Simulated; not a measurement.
# GaN: a Ga vacancy, part 2 of 4

Aim: put a Ga vacancy into a supercell of GaN (P6_3mc host), relax it, and see where its spin, its levels and any extra charge sit.

DFT PBE, scalar-relativistic, plane waves, PAW. Earlier steps stand in the parts before.

## 3. Relaxing the defect cell

The COD entry's cell or inner coordinates are ideal or old and differ from later refinements, so a difference from it is no clean test against experiment.

Atoms within 3.2 Å of the site are nudged at random by about 0.03 Å, and the nearest get small starting moments, so that symmetry and spin can break.

input.yaml

```yaml
crystal:
  lattice:
    - [-4.77, 2.753961, 5.166]
    - [4.77, -2.753961, 5.166]
    - [4.77, 8.261882, -5.166]
  atoms:
    - { symbol: Ga, position: [0.333333, 0.666667, 0.0] }
    - { symbol: Ga, position: [0.1619369894, -0.0080037096, 0.160456264] }
    - { symbol: Ga, position: [0.6638285367, 0.5086209638, 0.1695717539] }
    - { symbol: Ga, position: [0.5, 0.833334, 0.333333] }
    - { symbol: Ga, position: [-0.001201624, 0.328075384, 0.3348979461] }
    - { symbol: Ga, position: [0.833333, 0.666667, 0.5] }
    - { symbol: Ga, position: [0.333333, 0.166667, 0.5] }
    - { symbol: Ga, position: [0.166666, 0.5, 0.666667] }
    - { symbol: Ga, position: [0.6703642694, -0.0025991327, 0.6664269251] }
    - { symbol: Ga, position: [0.4941609051, 0.3285069881, 0.8302638373] }
    - { symbol: Ga, position: [0.0024138615, 0.83136254, 0.8314344957] }
    - { symbol: Ga, position: [0.4179299824, 0.0857139544, 0.0088466844] }
    - { symbol: Ga, position: [0.9194150626, 0.5851955093, -6.13185e-05] }
    - { symbol: Ga, position: [0.7418418808, 0.9206280299, 0.1631447975] }
    - { symbol: Ga, position: [0.2473112092, 0.4256127291, 0.1669399297] }
    - { symbol: Ga, position: [0.083334, 0.75, 0.333333] }
    - { symbol: Ga, position: [0.583334, 0.25, 0.333333] }
    - { symbol: Ga, position: [0.416667, 0.583333, 0.5] }
    - { symbol: Ga, position: [0.916667, 0.083333, 0.5] }
    - { symbol: Ga, position: [0.75, 0.416666, 0.666667] }
    - { symbol: Ga, position: [0.25, 0.916666, 0.666667] }
    - { symbol: Ga, position: [0.0814482744, 0.2510339167, 0.8345763943] }
    - { symbol: Ga, position: [0.5896808246, 0.7487436967, 0.8359076327] }
    - { symbol: "N", position: [0.0209460967, 0.3573983624, 0.0002489207], spin: 0.5 }
    - { symbol: "N", position: [0.520833, 0.854167, 0.0] }
    - { symbol: "N", position: [0.354166, 0.1875, 0.166667] }
    - { symbol: "N", position: [0.854166, 0.6875, 0.166667] }
    - { symbol: "N", position: [0.6875, 0.020834, 0.333333] }
    - { symbol: "N", position: [0.1875, 0.520834, 0.333333] }
    - { symbol: "N", position: [0.020833, 0.854167, 0.5] }
    - { symbol: "N", position: [0.520833, 0.354167, 0.5] }
    - { symbol: "N", position: [0.354166, 0.6875, 0.666667] }
    - { symbol: "N", position: [0.854166, 0.1875, 0.666667] }
    - { symbol: "N", position: [0.6875, 0.520834, 0.833333] }
    - { symbol: "N", position: [0.1875, 0.020834, 0.833333] }
    - { symbol: "N", position: [0.598722055, 0.2734242441, -0.0026770232], spin: 0.5 }
    - { symbol: "N", position: [0.104167, 0.770833, 0.0] }
    - { symbol: "N", position: [0.9403022809, 0.1042977555, 0.1676390728], spin: 0.5 }
    - { symbol: "N", position: [0.4375, 0.604166, 0.166667] }
    - { symbol: "N", position: [0.270834, 0.9375, 0.333333] }
    - { symbol: "N", position: [0.770834, 0.4375, 0.333333] }
    - { symbol: "N", position: [0.604167, 0.770833, 0.5] }
    - { symbol: "N", position: [0.104167, 0.270833, 0.5] }
    - { symbol: "N", position: [0.9375, 0.604166, 0.666667] }
    - { symbol: "N", position: [0.4375, 0.104166, 0.666667] }
    - { symbol: "N", position: [0.270834, 0.4375, 0.833333] }
    - { symbol: "N", position: [0.7586315194, 0.9366484701, 0.8288841339], spin: 0.5 }
magnetization:
  spin_polarized: true
basis:
  ecutwfc: 420
  fft_grid_basis: typed
kpoints:
  mp_grid: { grid: [2, 2, 2] }
hamiltonian:
  xc: pbe
  pseudopotentials: { kind: paw }
scf:
  occupations: { method: gaussian, width: 0.05 }
output:
  forces: true
  stress: false
  eigenvalues: false
  bader: false
  write_density: false
  volumetric_format: npy
  populations: true
relax:
  adjacent_minimum: "off"
  max_steps: 30
  f_tol: 0.05
```

Launch:

```bash
dft run input.yaml --threads 8 --pin off --max-ram 16384MiB --backend cpu --events-out ev --progress --plain --runs-dir out
```

What it wrote:

```text
settings of this run that can trade accuracy for cost: output.eigenvalues: false. Do not mix this run's numbers with those of runs without the same settings; the input reference describes each key
Warning: RAYON_NUM_THREADS=8 ignored (pool sized by the plan → 8); use --threads N
Engine: dft, aarch64-unknown-linux-gnu
Pseudopotentials: kind: paw
Pseudopotential: Ga, paw, valence charge 13, recommended cutoff 420 eV (normal), Ga.paw
Pseudopotential: N, paw, valence charge 5, recommended cutoff 420 eV (normal), N.paw
Functional definition: PBE
  parameter kappa = 0.804
  parameter beta = 0.06672455060314922
  exchange = pbe_x(kappa = kappa, mu = beta*pi^2/3)
  correlation = pbe_c(beta = beta)
Crystal: 47 atoms, lattice volume = 542.901 Å³
Basis set: ecut = 420 eV, 10589 PW (Γ), exchange–correlation on 108×108×150 points (8 copies of the dense FFT grid, shifted against one another)
Bands: 258, of which v1, the nominal top of the filled ones, is band 210 counted from 1 (209 counted from 0)
Symmetry: 1 space group operations
Space group: P1 (ITA 1), of the structure as read, at distance tolerance 8.2e-5 Å
Magnetic group: BNS 1.1 (UNI 1), of the structure as read, at distance tolerance 8.2e-5 Å
k-points: 8
Non-local potential: Ga, projectors of the file, l = 0: 2, l = 1: 2, l = 2: 3, l = 3: 1
Non-local potential: N, projectors of the file, l = 0: 2, l = 1: 2, l = 2: 1
PAW form: soft (Blöchl's): semilocal exchange-correlation on the pseudo side does not see the compensation charge
PAW one-centre angular grid: Ga, 590 points (default); XC on 64 Gauss nodes
PAW one-centre angular grid: N, 110 points (default); XC on 64 Gauss nodes
Initial density: superposition of atomic densities (chi_scale 0.1, normalization cell, long waves kept (reshape's long-wave potential 0.25 eV rms))
Starting moments: Σ|m| = 2 μB on 4 of 47 sites
Initial wavefunctions: pseudopotential atomic-orbital guess
Functional: x = pbe(κ = 0.804, μ = 0.2195149727645171), c = pbe(β = 0.06672455060314922)
SCF iter   1: F=—  HF=-96253.729462 eV  |F-HF|=—  |Δ(HF+E_count)|=         —  Δρ=5.41e-2 (↑5.30e-2 ↓5.41e-2)  dr2=5.76e1  dr2_m=6.79e-1  M=2.972 μB ∫|m|=3.088 μB  β_m=1.00  ethr=3.10e-3  ⟨swp⟩=5.9  Hψ=13882  notcnv=0  defer=22
preconditioner: auto → Resta (q_TF=auto, 2.613 Å⁻¹)  ε∞=4.8  [insulator: Δε(μ)=0.100 eV  Ē_g=16.795 eV  σ=0.050 eV  W_gap=0.84  n_scr=166 (ndim 8)  ℏωp=32.6 eV  f_vac=0.001  D(μ)=1.55/eV (n_scr^D=2)  ε∞_Penn≈4.8]
spin=Collinear: Resta preconditioning applied to the charge; magnetization (m = ρ↑ − ρ↓) channel mixes plain (no charge-response kernel on spin).
SCF iter   2: F=—  HF=-96242.738531 eV  |F-HF|=—  |Δ(HF+E_count)|=    1.10e1  Δρ=3.00e-2 (↑2.99e-2 ↓3.00e-2)  dr2=1.72e1  dr2_m=1.45e-2  M=3.000 μB ∫|m|=3.190 μB  β_m=1.00  ethr=3.10e-3  ⟨swp⟩=2.0  Hψ=5880  notcnv=0  defer=638
SCF iter   3: F=—  HF=-96238.851357 eV  |F-HF|=—  |Δ(HF+E_count)|=    3.89e0  Δρ=1.40e-2 (↑1.39e-2 ↓1.40e-2)  dr2=2.31e0  dr2_m=4.59e-3  M=3.000 μB ∫|m|=3.213 μB  β_m=0.30  ethr=3.10e-3  ⟨swp⟩=2.4  Hψ=6324  notcnv=0  defer=639
SCF iter   4: F=—  HF=-96238.551077 eV  |F-HF|=—  |Δ(HF+E_count)|=   3.00e-1  Δρ=3.44e-3 (↑3.44e-3 ↓3.23e-3)  dr2=2.26e-1  dr2_m=2.77e-3  M=3.000 μB ∫|m|=3.216 μB  β_m=0.30  ethr=5.51e-4  ⟨swp⟩=2.0  Hψ=5066  notcnv=0  defer=680
SCF iter   5: F=—  HF=-96238.586002 eV  |F-HF|=—  |Δ(HF+E_count)|=   3.49e-2  Δρ=2.45e-3 (↑2.24e-3 ↓2.45e-3)  dr2=6.21e-2  dr2_m=2.69e-3  M=3.000 μB ∫|m|=3.225 μB  β_m=0.30  ethr=5.40e-5  ⟨swp⟩=2.0  Hψ=4143  notcnv=0  defer=680
SCF iter   6: F=—  HF=-96238.626920 eV  |F-HF|=—  |Δ(HF+E_count)|=   4.09e-2  Δρ=1.69e-3 (↑1.45e-3 ↓1.69e-3)  dr2=2.24e-2  dr2_m=2.01e-3  M=3.000 μB ∫|m|=3.230 μB  β_m=0.30  ethr=1.48e-5  ⟨swp⟩=2.1  Hψ=6157  notcnv=0  defer=680
SCF iter   7: F=—  HF=-96238.648721 eV  |F-HF|=—  |Δ(HF+E_count)|=   2.18e-2  Δρ=5.67e-4 (↑5.67e-4 ↓5.29e-4)  dr2=1.05e-3  dr2_m=1.16e-3  M=3.000 μB ∫|m|=3.233 μB  β_m=0.30  ethr=5.34e-6  ⟨swp⟩=2.1  Hψ=7110  notcnv=0  defer=680
SCF iter   8: F=—  HF=-96238.652325 eV  |F-HF|=—  |Δ(HF+E_count)|=   3.60e-3  Δρ=4.59e-4 (↑4.59e-4 ↓3.56e-4)  dr2=3.19e-4  dr2_m=7.05e-4  M=3.000 μB ∫|m|=3.237 μB  β_m=0.30  ethr=2.50e-7  ⟨swp⟩=2.0  Hψ=6629  notcnv=0  defer=680
Mixer restart at iter 8: flushing history
spin-set hold released at iteration 8 (site moments contracting): the magnetisation degrees of freedom join the quasi-Newton model from the next iteration; the mixer history was flushed
SCF iter   9: F=—  HF=-96238.653950 eV  |F-HF|=—  |Δ(HF+E_count)|=   1.63e-3  Δρ=3.42e-4 (↑3.42e-4 ↓3.01e-4)  dr2=1.70e-4  dr2_m=4.45e-4  M=3.000 μB ∫|m|=3.240 μB  β_m=0.65  ethr=7.62e-8  ⟨swp⟩=2.0  Hψ=6467  notcnv=0  defer=680
SCF iter  10: F=—  HF=-96238.655885 eV  |F-HF|=—  |Δ(HF+E_count)|=   1.93e-3  Δρ=6.66e-5 (↑6.66e-5 ↓4.81e-5)  dr2=3.12e-5  dr2_m=7.66e-6  M=3.000 μB ∫|m|=3.251 μB  β_m=0.72  ethr=4.05e-8  ⟨swp⟩=2.4  Hψ=6806  notcnv=0  defer=680
SCF iter  11: F=-96238.655894 eV  HF=-96238.655902 eV  |F-HF|=8.58e-6  |Δ(HF+E_count)|=   1.75e-5  Δρ=3.93e-5 (↑1.42e-5 ↓3.93e-5)  dr2=1.89e-5  dr2_m=1.79e-6  M=3.000 μB ∫|m|=3.253 μB  ethr=7.44e-9  ⟨swp⟩=3.3  Hψ=10581  notcnv=0
SCF 1 converged in 11 iterations: F = -96238.655894 eV  dr2 = 1.89e-5
relax step   1: F+E_penalty+E_count = -96238.65589380 eV  Δ(F+E_penalty+E_count) = +0.000e0 eV  max|allowed force component| = 1.890e0 eV/Å  Δτ_max = 0.0000 Å  (11 SCF iters, dr2 threshold 6.25e-5 eV, accepted)
[... 13 lines left out ...]
relax step   2: F+E_penalty+E_count = -96239.26524561 eV  Δ(F+E_penalty+E_count) = -6.094e-1 eV  max|allowed force component| = 9.235e-1 eV/Å  Δτ_max = 0.0869 Å  (6 SCF iters, dr2 threshold 1.00e-4 eV, accepted)
[... 9 lines left out ...]
relax step   3: F+E_penalty+E_count = -96239.47151194 eV  Δ(F+E_penalty+E_count) = -2.063e-1 eV  max|allowed force component| = 7.694e-2 eV/Å  Δτ_max = 0.0717 Å  (6 SCF iters, dr2 threshold 5.33e-5 eV, accepted)
[... 10 lines left out ...]
relax step   4: F+E_penalty+E_count = -96239.47311161 eV  Δ(F+E_penalty+E_count) = -1.600e-3 eV  max|allowed force component| = 1.520e-2 eV/Å  Δτ_max = 0.0094 Å  (7 SCF iters, accepted)
SCF converged after 7 iterations
Magnetization: 3.0000 μB (211.0000 up, 208.0000 down)
Absolute magnetization: 3.2896 μB (∫|ρ↑−ρ↓|, with the PAW one-centre terms)
Spin contamination: 0.0153 ħ² per cell (⟨S²⟩ above its minimum at these occupations)
Per-site moments (μB) at R_I (Å): [(-0.0003707018340990462, 0.8006856596221261), (0.003544979969319146, 0.7864348630151258), (0.0033859135615899247, 0.7864517773866272), (0.004272081461668712, 0.8007221213357467), (0.0027280746689781307, 0.7864253769465042), (0.0003362777321353072, 0.8005757909750709), (0.0003354481410385431, 0.8005700860599366), (0.004273392390586068, 0.8007048536241556), (0.0027307665508688535, 0.7864211978580535), (0.0033861897673222057, 0.786413449473629), (0.00355181280879004, 0.7864262250601214), (0.0033574536121694387, 0.7872557235468148), (0.0024671233481563604, 0.7870732581594627), (0.0031517028741620133, 0.7881561487482035), (0.002454213291209225, 0.7873434796366411), (0.0001093339014951665, 0.8002178810138709), (0.00016682306727354467, 0.7999359615255337), (2.3388258440189673e-5, 0.8005094368006209), (2.2662017631462206e-5, 0.8005103517222458), (0.00011009666328925384, 0.8002254979470462), (0.00016704319066207816, 0.7998868982417794), (0.002449663664694643, 0.787366371746984), (0.003154336490327937, 0.7881103859469509), (0.4437860636256086, 0.7870732581594627), (0.03062845675826506, 0.7966485596450582), (0.017177549403064818, 0.7985924534722405), (0.01615593347084628, 0.7981143958427238), (0.017764322700894255, 0.8002770293511926), (0.0043908481671487785, 0.799706778077484), (0.0028315713834848517, 0.8010703178395375), (0.002828656727801203, 0.8009935059428425), (0.01776845844313792, 0.8002292211927862), (0.004388680651404583, 0.7997083123629517), (0.0161645438729615, 0.7980713986750954), (0.017165430315790316, 0.7985708332214698), (0.4301525519598076, 0.786413449473629), (0.04228813969739183, 0.7980324805103238), (0.4304619571305061, 0.7864253769465042), (0.07828170697624241, 0.8011940634321336), (0.04407232426027278, 0.8007221213357467), (0.00708895415657903, 0.7978896070669532), (0.0440199909665773, 0.8009368608843481), (0.04407258309337396, 0.8009571621156439), (0.04403581289914167, 0.8007048536241556), (0.007092923874619979, 0.7978859114145637), (0.07833876916097361, 0.8012014232942408), (0.42968904934382035, 0.7864211978580535)]
Free energy (F): -96239.473112 eV
Harris-Foulkes:  -96239.473112 eV  (|F-HF|=2.17e-8)
Internal energy: -96239.473112 eV  (E = F + TS)
E sigma→0 (E₀):  -96239.473112 eV
Fermi energy:    9.490242 eV
--- Per-component energies (eV) ---
  E_band       = -253.962616
  E_kinetic    = 5817.141201
  E_local      = -46655.571613  (includes V_loc(G=0)·N_el)
  E_nonlocal   = 10959.097260
  E_hartree    = 21429.902952
  E_xc         = -3022.534784
  E_vxc        = -3161.331538  (∫ρ·V_xc dr)
  E_paw        = -48892.464390  (= ΣΔE_a)
  E_vpaw       = -10073.110084  (= ΣTr[D̂ρ^β])
  E_aug_tail   = 0.000547  (compensation charges beyond the density's cutoff)
  E_ewald      = -35875.044284
  E_smearing   = -0.000000  (= −TS)
  E_closure    = -0.000000  (closes the sum)
  Σ components = -96239.473112   (vs F -96239.473112, Δ=0.00e0)
--- Forces (eV/Å), atoms counted from 1 ---
  atom   1  Ga    -0.00228971     0.00061613     0.00089652
  atom   2  Ga     0.00185032     0.00108991    -0.00315840
  atom   3  Ga    -0.00416181    -0.00229431    -0.00775535
  atom   4  Ga     0.00091950    -0.00064072     0.00198383
  atom   5  Ga     0.00139895    -0.00039168    -0.00168389
  atom   6  Ga    -0.00123223    -0.00034356     0.00005184
  atom   7  Ga    -0.00064653     0.00015401    -0.00247871
  atom   8  Ga    -0.00017525    -0.00076095     0.00190681
  atom   9  Ga     0.00324205    -0.00250777    -0.00161705
  atom  10  Ga     0.00141108     0.00470288    -0.00384174
  atom  11  Ga    -0.00014390     0.00147681    -0.00458864
  atom  12  Ga    -0.00112547     0.00018117     0.01519760
  atom  13  Ga     0.00881864    -0.00352614     0.00370298
  atom  14  Ga    -0.00318354    -0.00012124     0.00857829
  atom  15  Ga    -0.00477796     0.00952505     0.00254473
  atom  16  Ga     0.00226018    -0.00283642    -0.00229338
  atom  17  Ga     0.00085584    -0.00136862     0.00195677
  atom  18  Ga    -0.00087994     0.00081357    -0.00147106
  atom  19  Ga    -0.00326489    -0.00073254    -0.00045250
  atom  20  Ga     0.00444863     0.00052650    -0.00102908
  atom  21  Ga     0.00217843    -0.00255436     0.00174582
  atom  22  Ga    -0.00872526    -0.00090986     0.00479036
  atom  23  Ga    -0.00020379     0.00179425     0.00443711
  atom  24  N     -0.00108050    -0.00089495     0.00145485
  atom  25  N      0.00067018    -0.00032550    -0.00069981
  atom  26  N      0.00075379    -0.00304236    -0.00507452
  atom  27  N     -0.00070814     0.00391146     0.00060715
  atom  28  N      0.00015155     0.00099865    -0.00259069
  atom  29  N      0.00140002    -0.00253727     0.00096379
  atom  30  N      0.00013350     0.00131723     0.00039189
  atom  31  N      0.00156597    -0.00038200    -0.00031903
  atom  32  N     -0.00258534    -0.00043768    -0.00214548
  atom  33  N      0.00303051     0.00108093     0.00079910
  atom  34  N     -0.00404325    -0.00144700     0.00066321
  atom  35  N      0.00561190     0.00135227    -0.00551423
  atom  36  N     -0.00929935     0.00648587     0.00120934
  atom  37  N     -0.00105683     0.00067297    -0.00163440
  atom  38  N     -0.00165076    -0.00496351     0.00137347
  atom  39  N      0.00588940    -0.00677530    -0.00202489
  atom  40  N     -0.00023006     0.00143285     0.00101622
  atom  41  N     -0.00211029     0.00021779    -0.00210792
  atom  42  N     -0.00268264    -0.00309827    -0.00039643
  atom  43  N      0.00138363     0.00413445    -0.00218326
  atom  44  N      0.00019486    -0.00058923     0.00051098
  atom  45  N     -0.00061043     0.00255541    -0.00156214
  atom  46  N      0.00761767    -0.00307499    -0.00067438
  atom  47  N      0.00101631     0.00155718     0.00056819
  max |Σ_I F_I| component: 6.49e-5 eV/Å
--- Relaxed structure (4 steps of the walk, 4 accepted, 0 SCFs on fresh bases) ---
  F+E_penalty+E_count = -96239.47311161 eV   max|allowed force component| = 1.520e-2 eV/Å
  atoms:
    - { symbol: Ga, position: [0.33065586857432905, 0.6619988736095286, -6.777672056414163e-5] }
    - { symbol: Ga, position: [0.16519030060338327, -0.0011895642119931328, 0.16400317760560384] }
    - { symbol: Ga, position: [0.6688669768619905, 0.4993202585689526, 0.16799764359805885] }
    - { symbol: Ga, position: [0.49903214621047853, 0.8331967271179096, 0.3332886001011091] }
    - { symbol: Ga, position: [-0.001964404209724274, 0.3360225531319976, 0.3320924563511086] }
    - { symbol: Ga, position: [0.8325946200243058, 0.6681893816024992, 0.501033227080025] }
    - { symbol: Ga, position: [0.3315032249083159, 0.1670980456689168, 0.4988021197072411] }
    - { symbol: Ga, position: [0.16569801221400968, 0.4998551744375693, 0.6666092661746666] }
    - { symbol: Ga, position: [0.6658994790603019, 0.003828262175539049, 0.6677861707681431] }
    - { symbol: Ga, position: [0.5007339308000116, 0.33118299169068854, 0.8318148739208958] }
    - { symbol: Ga, position: [0.0010928951373611994, 0.8347315328314383, 0.8357946568215913] }
    - { symbol: Ga, position: [0.4184791547433405, 0.08156521961101457, -7.66570975546943e-5] }
    - { symbol: Ga, position: [0.9110470366673258, 0.5802206167949547, -0.00010508930176625353] }
    - { symbol: Ga, position: [0.7473372483831575, 0.9170730567598416, 0.16487156778201795] }
    - { symbol: Ga, position: [0.24782626515646755, 0.4126927959858152, 0.1677281335184363] }
    - { symbol: Ga, position: [0.0823409922467426, 0.7508068427814272, 0.33285083851336494] }
    - { symbol: Ga, position: [0.5826155616276836, 0.24983486564381013, 0.3336635991475232] }
    - { symbol: Ga, position: [0.4163347330734458, 0.5843463631418041, 0.5009927071551994] }
    - { symbol: Ga, position: [0.915291589535819, 0.08331691575291891, 0.4988894747182671] }
    - { symbol: Ga, position: [0.7493977303436827, 0.41784459473312285, 0.6669801115142245] }
    - { symbol: Ga, position: [0.24888020922861534, 0.9160632205452145, 0.6661561634158186] }
    - { symbol: Ga, position: [0.08000517414583291, 0.24483335347320534, 0.8321357834596348] }
    - { symbol: Ga, position: [0.5824834205727121, 0.7521913874878514, 0.8350106233511876] }
    - { symbol: N, position: [0.03420992069250639, 0.36734670896616006, -6.396103528352737e-5] }
    - { symbol: N, position: [0.5187982692428255, 0.8524048780899393, -7.151982763434206e-5] }
    - { symbol: N, position: [0.35543854884723347, 0.18652906632430713, 0.16662899448332136] }
    - { symbol: N, position: [0.853481312348154, 0.6890388957303323, 0.167111488904027] }
    - { symbol: N, position: [0.6866978372966799, 0.021308601464837817, 0.33280834504708073] }
    - { symbol: N, position: [0.18837869645096003, 0.5234264810178061, 0.334298704721461] }
    - { symbol: N, position: [0.020835176110907905, 0.855606785581938, 0.499698290265194] }
    - { symbol: N, position: [0.5210773524163647, 0.35581877979665816, 0.5001257475711486] }
    - { symbol: N, position: [0.3538466130728038, 0.6884416267392466, 0.6670826295773102] }
    - { symbol: N, position: [0.8540028605909956, 0.189042402064633, 0.6655617638905346] }
    - { symbol: N, position: [0.6862476506473904, 0.521825410314342, 0.8327069476236991] }
    - { symbol: N, position: [0.18875719323465862, 0.019786267782191225, 0.8331874881065406] }
    - { symbol: N, position: [0.5893021621982188, 0.27906776609309486, -8.888796430184254e-5] }
    - { symbol: N, position: [0.10366088801925627, 0.7689580904991005, -9.895311654936623e-5] }
    - { symbol: N, position: [0.9452723967970986, 0.10128580577002594, 0.17828266522579467] }
    - { symbol: N, position: [0.4380819986076951, 0.6036451622690945, 0.16777701028177522] }
    - { symbol: N, position: [0.2710219581211872, 0.9384636942123293, 0.3327189347279585] }
    - { symbol: N, position: [0.7710981789093627, 0.43973944719429003, 0.3348996929186628] }
    - { symbol: N, position: [0.604205674721723, 0.7728927089476658, 0.5004000591662922] }
    - { symbol: N, position: [0.10376591763601645, 0.27246473918244163, 0.49947622413718873] }
    - { symbol: N, position: [0.9382188355582719, 0.6056379852849256, 0.667109600702912] }
    - { symbol: N, position: [0.43611708336611393, 0.10472506118921343, 0.6649107071538009] }
    - { symbol: N, position: [0.270209892932883, 0.43576994310007944, 0.8321067385836083] }
    - { symbol: N, position: [0.7669965403711021, 0.9230769248513192, 0.8216800636712234] }
--- Löwdin populations: 47 sites ---
  site symbol       q [e]    m [muB]
     0     Ga     12.2178    -0.0081
     1     Ga     12.2206    -0.0146
     2     Ga     12.2208    -0.0145
     3     Ga     12.2251     0.0040
     4     Ga     12.2200    -0.0147
     5     Ga     12.2211    -0.0026
     6     Ga     12.2211    -0.0026
     7     Ga     12.2251     0.0040
     8     Ga     12.2200    -0.0147
     9     Ga     12.2208    -0.0145
    10     Ga     12.2206    -0.0146
    11     Ga     12.2176    -0.0141
    12     Ga     12.2184    -0.0156
    13     Ga     12.2192    -0.0143
    14     Ga     12.2182    -0.0163
    15     Ga     12.2196    -0.0021
    16     Ga     12.2224    -0.0014
    17     Ga     12.2217    -0.0024
    18     Ga     12.2217    -0.0024
    19     Ga     12.2195    -0.0021
    20     Ga     12.2224    -0.0014
    21     Ga     12.2182    -0.0163
    22     Ga     12.2192    -0.0143
    23      N      5.5784     0.6332
    24      N      5.7269     0.0417
    25      N      5.7370     0.0234
    26      N      5.7374     0.0220
    27      N      5.7362     0.0236
    28      N      5.7387     0.0061
    29      N      5.7383     0.0039
    30      N      5.7384     0.0039
    31      N      5.7362     0.0236
    32      N      5.7387     0.0061
    33      N      5.7374     0.0220
    34      N      5.7370     0.0234
    35      N      5.5862     0.6148
    36      N      5.7319     0.0558
    37      N      5.5854     0.6155
    38      N      5.7236     0.1018
    39      N      5.7306     0.0571
    40      N      5.7391     0.0096
    41      N      5.7302     0.0569
    42      N      5.7302     0.0570
    43      N      5.7306     0.0571
    44      N      5.7390     0.0097
    45      N      5.7236     0.1019
    46      N      5.5858     0.6143
  spilling = 0.002176 (of n_electrons = 419.000000)
settings of this run that can trade accuracy for cost: output.eigenvalues: false. Do not mix this run's numbers with those of runs without the same settings; the input reference describes each key
```

Wall time 84 s (8 threads of Arm Neoverse V2, shared host); peak memory 5.5 GiB.

```tsv
step	energy from step 1 (eV)	largest force component (eV/Å)
1	0.000	1.890
2	-0.609	0.923
3	-0.816	0.077
4	-0.817	0.015
```

(Continued in part 3 of 4.)
